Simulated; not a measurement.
# I: further runs on a relaxed guess, part 4 of 4

Aim: for this structure of I, compute bands, density of states and charges, tighten the relaxation, test it by its phonons and repeat the electronic structure at other levels of theory.

DFT PBE, scalar-relativistic, plane waves, PAW. The steps go on from the part before.

**9. Variant: ecutwfc 500 eV, mp_grid.grid [12, 12, 1]**

Input file input.yaml:

```yaml
crystal:
  lattice:
    - [2.2896342672, -2.2896342672, 0.0]
    - [2.2896342672, 2.2896342672, 0.0]
    - [0.0, 0.0, 23.8]
  atoms:
    - { symbol: I, position: [0.0, 0.0, 0.2941176471] }
  periodic: [true, true, false]
basis:
  ecutwfc: "500 eV"
kpoints:
  mp_grid: { grid: [12, 12, 1] }
hamiltonian:
  xc: r2scan
scf:
  occupations: { method: gaussian, width: 0.1 }
output:
  forces: true
  eigenvalues: true
  stress: true
```

Run with:

```console
$ dft run input.yaml --threads 1 --pin off --max-ram 2048MiB --backend cpu --events-out ev --progress --plain --runs-dir out
```

Output (excerpt; [...] marks lines left out):

```text
Warning: RAYON_NUM_THREADS=1 ignored (pool sized by the plan → 1); use --threads N
[...]
Pseudopotentials: kind: paw
Pseudopotential: I, paw, valence charge 17, recommended cutoff 500 eV (meta_gga), I.paw
Functional definition: r2SCAN
[...]
Crystal: 1 atoms, lattice volume = 249.539 Å³
Basis set: ecut = 500 eV, 6331 PW (Γ), exchange–correlation on 96×96×720 points (64 copies of the dense FFT grid, shifted against one another)
[...]
--- 2D stress c σ (N/m, compression-positive) ---
       -0.038569       0.000000       0.000000
        0.000000      -0.038569       0.000000
        0.000000       0.000000       0.000000
  P = ½ c Tr σ = -0.0386 N/m
--- Band table (eV; the first three rows and the last of 28) ---
  k-point 0: bands = ["-52.0123", "-51.9882", "-51.7827", "-51.7827", "-51.7243", "-19.8896", "-8.9031", "-4.8675", "-4.8675", "-0.7435 (-0.7443°)", "0.1033 (-0.0027°)", "0.5994", "1.0551"]
[...]
  ° read free of the cell's end (the report's vacuum.weakly_bound_levels)
```

It took 12 s on 1 thread of Arm Neoverse V2, shared host; peak memory 0.85 GiB.

| run | ending | energy change | gap (eV) | force (eV/Å) | cycles | time |
| --- | --- | --- | --- | --- | --- | --- |
| step 8 | converged | 0 | 0.00 | 0.00 | 6 | 62 s |
| variant | converged | -4.7 meV/atom | 0.00 | 0.00 | 6 | 12 s |

Changing the k-point mesh moves the energy by -4.7 meV/atom. The energy is not variational in the mesh, so the sign tells nothing. The variant is not converged in its settings.

**10. Level of theory: LDA**

Input file input.yaml:

```yaml
crystal:
  lattice:
    - [2.2896342672, -2.2896342672, 0.0]
    - [2.2896342672, 2.2896342672, 0.0]
    - [0.0, 0.0, 23.8]
  atoms:
    - { symbol: I, position: [0.0, 0.0, 0.2941176471] }
  periodic: [true, true, false]
basis:
  ecutwfc: 420
kpoints:
  mp_grid: { grid: [18, 18, 1] }
  band_path:
    path: [[0.0, 0.0, 0.0], [0.0, 0.5, 0.0], [0.5, 0.5, 0.0], [0.0, 0.0, 0.0]]
    npoints: 14
hamiltonian:
  xc: lda
scf:
  occupations: { method: gaussian, width: 0.1 }
  n_extra_bands: 6
output:
  forces: true
  stress: true
  eigenvalues: true
  populations: true
  dos: { projected: true, de: 0.02, nscf_kmesh: { grid: [22, 22, 1] } }
  bader: true
  write_density: true
  write_potential: true
  elf: true
  volumetric_format: npy
```

Run with:

```console
$ dft run input.yaml --threads 1 --pin off --max-ram 2048MiB --backend cpu --events-out ev --progress --plain --runs-dir out
```

Output:

```text
Warning: RAYON_NUM_THREADS=1 ignored (pool sized by the plan → 1); use --threads N
scf.n_extra_bands = 6 over 9 filled bands (N_el = 17.0): the run solves 15 bands
[... 3 set-up lines as earlier in the session ...]
Functional definition: SPW92
  exchange = slater_x
  correlation = pw_c
Crystal: 1 atoms, lattice volume = 249.539 Å³
Basis set: ecut = 420 eV, 4927 PW (Γ)
Bands: 15, of which v1, the nominal top of the filled ones, is band 9 counted from 1 (8 counted from 0)
[... 2 set-up lines as earlier in the session ...]
k-points: 55 of 324
[... 2 set-up lines as earlier in the session ...]
PAW frozen core: I, regenerated for the run's functional, and the local potential with it (the file was generated under x = pbe(κ = 0.804, μ = 0.2195149727645171), c = pbe(β = 0.06672455060314922))
[... 3 set-up lines as earlier in the session ...]
Functional: x = slater, c = lda
SCF iter   1: F=—  HF=-7355.668336 eV  |F-HF|=—  |Δ(HF+E_count)|=         —  Δρ=1.48e-3  dr2=2.34e-3  ethr=1.77e-3  ⟨swp⟩=12.2  Hψ=7644  notcnv=0  defer=1
preconditioner: auto → LDOS  [metal: Δε(μ)=0.052 eV  Ē_g=12.422 eV  σ=0.100 eV  W_gap=0.28  n_scr=12 (ndim 8)  ℏωp=6.2 eV  f_vac=0.805  D(μ)=0.75/eV (n_scr^D=4)  β→1.0]
SCF iter   2: F=—  HF=-7355.669173 eV  |F-HF|=—  |Δ(HF+E_count)|=   8.37e-4  Δρ=9.18e-5  dr2=1.93e-5  ethr=1.37e-5  ⟨swp⟩=4.1  Hψ=2437  notcnv=0  defer=96
SCF iter   3: F=—  HF=-7355.669209 eV  |F-HF|=—  |Δ(HF+E_count)|=   3.62e-5  Δρ=3.35e-5  dr2=2.62e-6  ethr=1.14e-7  ⟨swp⟩=3.1  Hψ=1613  notcnv=0  defer=97
iter 4 did not close the SCF: its close was put off for the readings that it lacked (scf_convergence_deferred on its scf_iter line)
SCF iter   4: F=-7355.669208 eV  HF=-7355.669208 eV  |F-HF|=2.19e-7  |Δ(HF+E_count)|=   8.17e-7  Δρ=6.71e-6  dr2=8.55e-8  ethr=1.54e-8  ⟨swp⟩=2.9  Hψ=1402  notcnv=0  defer=97
iter 5 did not close the SCF: its close was put off for the readings that it lacked (scf_convergence_deferred on its scf_iter line)
SCF iter   5: F=-7355.669208 eV  HF=-7355.669208 eV  |F-HF|=1.81e-8  |Δ(HF+E_count)|=   2.31e-7  Δρ=9.75e-7  dr2=2.39e-9  ethr=5.03e-10  ⟨swp⟩=3.1  Hψ=1459  notcnv=0  defer=97
SCF iter   6: F=-7355.669208 eV  HF=-7355.669208 eV  |F-HF|=1.50e-9  |Δ(HF+E_count)|=   1.66e-8  Δρ=1.59e-7  dr2=6.39e-11  ethr=1.41e-11  ⟨swp⟩=19.6  Hψ=7675  notcnv=0
SCF 1 converged in 6 iterations: F = -7355.669208 eV  dr2 = 6.39e-11
NSCF: frozen V_eff on 43 k-points
NSCF: frozen V_eff on 78 k-points
WARN: The output density's exchange-correlation potential varies sharply where the density is thin. Do not read a vacuum level from v_tot or v_xc, or from such a field of the output density. On a cell that repeats whose density bears no net charge and no dipole along the vacuum's axis use v_es (v_loc + v_h of the components); under efield.dipole_correction with no amplitude use v_es + v_field, which holds any external_charges[].barrier, or the levels of the report's work_function block, which leave it out; under a non-zero efield.amplitude the vacuum is tilted and has no level; on a cell that repeats and bears such a dipole with no correction it is tilted too, and efield.dipole_correction with no amplitude gives each side of its ramp a level where efield: is served; in a cell that repeats whose density bears a net charge (total_charge, or a fill off its count) it is curved and has none; of a slab under crystal.periodic whose density bears no net charge use v_es, which has a level on each side, short of where the two are joined; of another it falls or rises all the way out and has none; of a slab beside external_charges read slab_vacuum_level instead, which it has where they leave it neutral. The grid or the basis barely resolves most such structure, and the values can differ between equally converged runs; as a rule a tighter scf.convergence.dr2_threshold does not remove it. Where the density itself ripples (under the LDA too) a higher basis.ecutwfc lessens it. The files hold the spikes' plane waves up to the density's cutoff. Files: v_tot_of_output_density and the like, and their columns of v_z.tsv (output.write_potential); v_xc_of_output_density and the like, and their columns of v_comp_z.tsv (output.write_potential_components). Measured: with its Gaussian average of σ = 0.25 Å subtracted twice, the exchange-correlation potential is over 0.1 eV at 2 of the grid points where the equally averaged density (valence and model cores) is under 1e-3 e/Å³, and 0.125 eV at the most among them, at an averaged density of 1.0e-5 e/Å³. The input density's (outcome.potential() and, of a run that writes arrays, v_tot and v_xc) is over 0.1 eV, so measured, at 2 points of its own thin density, 0.125 eV at the most. See output.write_potential in the manual, Limitations
SCF converged after 6 iterations
Free energy (F): -7355.669208 eV
Harris-Foulkes:  -7355.669208 eV  (|F-HF|=1.50e-9)
Internal energy: -7355.665449 eV  (E = F + TS)
E sigma→0 (E₀):  -7355.667329 eV
Entropy (-TS):   -0.003759 eV (-3.759 meV/atom)
Fermi energy:    -5.905407 eV
--- Per-component energies (eV) ---
  E_band       = -585.695530
  E_kinetic    = 189.112578
  E_local      = -15029.319855  (includes V_loc(G=0)·N_el)
  E_nonlocal   = -87.317132
  E_hartree    = 7442.934064
  E_xc         = -126.932053
  E_vxc        = -128.099852  (∫ρ·V_xc dr)
  E_paw        = -4657.778445  (= ΣΔE_a)
  E_vpaw       = -415.939713  (= ΣTr[D̂ρ^β])
  E_aug_tail   = 0.000057  (compensation charges beyond the density's cutoff)
  E_ewald      = 4912.854120
  E_core_change = 0.781215  (= ΣΔE_core)
  E_smearing   = -0.003759  (= −TS)
  E_closure    = -0.000000  (closes the sum)
  Σ components = -7355.669208   (vs F -7355.669208, Δ=0.00e0)
--- Forces (eV/Å), atoms counted from 1 ---
  atom   1  I      0.00000000     0.00000000     0.00000000
  max |Σ_I F_I| component: 2.38e-22 eV/Å
--- 2D stress c σ (N/m, compression-positive) ---
       -1.211345       0.000000       0.000000
        0.000000      -1.211345       0.000000
        0.000000       0.000000       0.000000
  P = ½ c Tr σ = -1.2113 N/m
--- Band table (eV; the first three rows and the last of 55) ---
  k-point 0: bands = ["-50.9626", "-50.9405", "-50.7400", "-50.7400", "-50.6827", "-19.5035", "-8.7834", "-5.0237", "-5.0237", "-1.3473 (-1.3474°)", "-0.1987 (-0.2171°)", "0.4792", "0.8381", "1.5622", "1.7139"]
  k-point 1: bands = ["-50.9620", "-50.9406", "-50.7402", "-50.7400", "-50.6825", "-19.4738", "-8.7523", "-5.3343", "-4.9990", "-1.2970 (-1.2971°)", "-0.1590 (-0.1769°)", "0.5251", "0.8784", "1.6716", "1.8826"]
  k-point 2: bands = ["-50.9604", "-50.9411", "-50.7407", "-50.7399", "-50.6819", "-19.3863", "-8.6608", "-6.0966", "-4.9267", "-1.1565 (-1.1566°)", "-0.0420 (-0.0583°)", "0.6593", "0.9972", "1.7965", "2.0760"]
  k-point 54: bands = ["-50.9526", "-50.9242", "-50.7456", "-50.7456", "-50.6688", "-16.9453", "-9.6472", "-9.6472", "-6.2697", "-1.7988", "1.7988", "1.7988", "4.0113", "4.8416", "5.7637"]
  ° read free of the cell's end (the report's vacuum.weakly_bound_levels)
--- Löwdin populations: 1 site ---
  site symbol       q [e]
     0      I     16.9688
  spilling = 0.001833 (of n_electrons = 17.000000)
--- Bader charges: 1 site ---
  site symbol  charge [e]  shift [e]
     0      I      0.0000     0.0000
  estimated error of the sums over rays = 3.8e-4 e
```

Run time: 29 s. Hardware: 1 thread of Arm Neoverse V2, shared host; peak memory 0.5 GiB.

By site:

```csv
atom,Löwdin electrons,Bader charge (e),Bader volume (Å³)
I1,16.97,+0.00,43.5
```

From bands.tsv, the levels nearest the Fermi level at the path's corners, in eV from the Fermi level:

```tsv
point	band 7	band 8	band 9	band 10	band 11	band 12
Γ	-2.88	0.88	0.88	4.56	5.71	6.38
X	-4.95	-1.54	1.84	5.28	7.76	8.41
M	-3.74	-3.74	-0.36	4.11	7.70	7.70
Γ	-2.88	0.88	0.88	4.56	5.71	6.38
```

States per cell in windows of 1 eV, from dos.tsv and pdos.tsv (zero at the Fermi level):

```csv
from,to,total,I 5p
-5,-4,0.72,0.71
-4,-3,0.80,0.78
-3,-2,1.25,1.23
-2,-1,1.49,1.47
-1,0,0.72,0.70
0,1,0.66,0.65
1,2,0.31,0.31
2,3,0.00,0.00
3,4,0.00,0.00
4,5,0.40,0.00
5,6,1.42,0.00
```

Below -5 eV lie 12 or so more states.

Density in a lattice plane of the grid's cell (edges 3.24 and 23.80 Å, at 0.000 of the third edge), which holds I.

Ten even steps from ' ' (0.00 e/Å³) to '@' (17.49 e/Å³):
```
            
            
            
            
            
            
            
            
            
            
            
            
            
@@::      ::
            
            
            
            
            
            
```
Columns run along the first of these edges and rows up along the second, over one cell in 6 and 20 even steps from the bottom left corner. Atoms in the plane (fractional): I at (0.00, 0.29).

ELF in the same plane.

Values, 12 rows by 6 columns:
```
0.00 0.00 0.00 0.00 0.00 0.00
0.00 0.00 0.00 0.00 0.00 0.00
0.00 0.00 0.00 0.00 0.00 0.00
0.00 0.00 0.00 0.00 0.00 0.00
0.00 0.00 0.00 0.00 0.00 0.00
0.00 0.00 0.00 0.00 0.00 0.00
0.09 0.05 0.01 0.00 0.01 0.05
0.72 0.74 0.63 0.18 0.63 0.74
0.77 0.78 0.60 0.16 0.60 0.78
0.06 0.03 0.00 0.00 0.00 0.03
0.00 0.00 0.00 0.00 0.00 0.00
0.00 0.00 0.00 0.00 0.00 0.00
```
Columns run along the first of these edges and rows up along the second, over one cell in 6 and 12 even steps from the bottom left corner. Atoms in the plane (fractional): I at (0.00, 0.29).

Both are smooth fields of the valence electrons: close to the nuclei they are not physical.

The highest ELF values outside the cores: 0.87 beside I, off the lines to its neighbours, 1.4 Å from I.

**11. The levels side by side**

```
 level  gap (eV)  pressure (GPa)  CPU time  against the first
   PBE      0.00             n/a      29 s                × 1
r2SCAN      0.00             n/a      62 s              × 2.1
   LDA      0.00             n/a      29 s                × 1
```

All at the geometry relaxed with the first.

**12. Summary of results**

This closing draws on all 4 parts.

```
                          quantity                   value
                               gap            none (metal)
         states at the Fermi level    0.56 per eV per cell
                     Bader charges               I +0.00 e
   highest frequency on the q mesh                 94 cm⁻¹
                 zero-point energy            9.9 meV/atom
                S and C_V at 300 K  7.46 and 2.96 k_B/atom
                      gap (r2SCAN)            none (metal)
states at the Fermi level (r2SCAN)    0.62 per eV per cell
            Bader charges (r2SCAN)               I +0.00 e
                         gap (LDA)            none (metal)
   states at the Fermi level (LDA)    0.58 per eV per cell
               Bader charges (LDA)               I +0.00 e
```

It comes out metallic. Of the projected weight within 0.25 eV of the Fermi level, the largest part is I 5p (99 %). On the 3×3×1 q mesh all modes are real. At 300 K the heat capacity has reached 99 % of the Dulong–Petit value, so most modes are already excited. All levels find a metal. r2SCAN cost 2.1 times the CPU time of PBE on a shared host. Spin-orbit coupling is left out, which matters for the bands of I. Spin polarisation is off in the runs that give these values; a magnetic solution could lie lower. In a metal such response values depend on mesh and smearing, which were not converged here.
